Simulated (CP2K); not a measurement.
Runs of CP2K 2026.2 on HfB. It takes space group Fm-3m (No. 225, cubic). Conventional cell: a = 4.620 Å, b = 4.620 Å, c = 4.620 Å, α = 90.00°, β = 90.00°, γ = 90.00°. Hf (site symmetry m-3m) has 6 B at 2.31 Å as nearest neighbours. Around B (site symmetry m-3m) lie 6 Hf at 2.31 Å. 

```tsv
task	level	potentials or basis	cell	smearing	EPS_DEFAULT	NGRIDS	points a segment of the path (NPOINTS)	bands added on the path	CUTOFF of the grids	gap on the mesh (eV)	pressure (GPa)
band structure	r2SCAN	POTENTIAL_UZH Hf GTH-SCAN-q12, B GTH-SCAN-q3; TZVP-MOLOPT-SCAN-GTH basis	as given	fermi-dirac 0.1 eV	1.0E-9	5	6	2	675 Ry	none	25.0
band structure	PBEsol	POTENTIAL_UZH Hf GTH-PBE-q12, B GTH-PBE-q3; TZVP-MOLOPT-PBE-GTH basis	as given	fermi-dirac 0.0259 eV	1.0E-9	5	8	4	450 Ry	none	(a)
single point	PBEsol	POTENTIAL_UZH Hf GTH-PBE-q12, B GTH-PBE-q3; TZVP-MOLOPT-PBE-GTH basis	as given	fermi-dirac 0.05 eV	1.0E-10	4	-	-	450 Ry	none	24.9
band structure	LDA	GTH_POTENTIALS Hf GTH-PADE-q12, B GTH-PADE-q3; TZVP-MOLOPT-PBE-GTH basis	as given	fermi-dirac 0.01 eV	1.0E-9	4	6	4	450 Ry	none	-54.1
single point	PBEsol	POTENTIAL_UZH Hf GTH-PBE-q12, B GTH-PBE-q3; TZVP-MOLOPT-PBE-GTH basis	atoms moved at random, drawn with an rms of 0.05 Å	fermi-dirac 0.05 eV	1.0E-10	5	-	-	450 Ry	none	25.6
```

Alike in all rows: no spin polarisation; k mesh 10 × 10 × 10.

Problem. Fill in the values left out.

Solution. (a) 24.7.

Caveats: the basis of atomic orbitals isn't converged, which shifts pressures, moduli and gaps; so large a pressure means that the cell lies far from this level's equilibrium, or that cutoff or potentials fall short (some runs); spin-orbit coupling is left out, which moves the levels of the heavy elements (some runs); the potentials were made for another functional, which shifts forces and pressure (some runs); the pressure on the cell as given is tens of GPa (some runs); the run breaks the cell's symmetry a little (some runs).

A k mesh can miss the band edges, and the runs leave out spin-orbit coupling on Hf.

A gap of «none» marks a metal or a gap under the smearing width.

Runs at the PBE level aren't shown here.

Wall time of the runs with 2 atoms in the input: PBEsol band structure, 78 s; LDA band structure, 78 s; PBEsol single point (2 runs), 90 s to 2.3 min each; r2SCAN band structure, 2.3 min. They ran on one thread of Arm Neoverse V2. Launch command of the longest: `OMP_NUM_THREADS=1 cp2k.psmp -i hfb_scf.inp -o hfb_scf.out`. Each time covers all that its run computed. The hosts were shared with other jobs, which can slow a run.
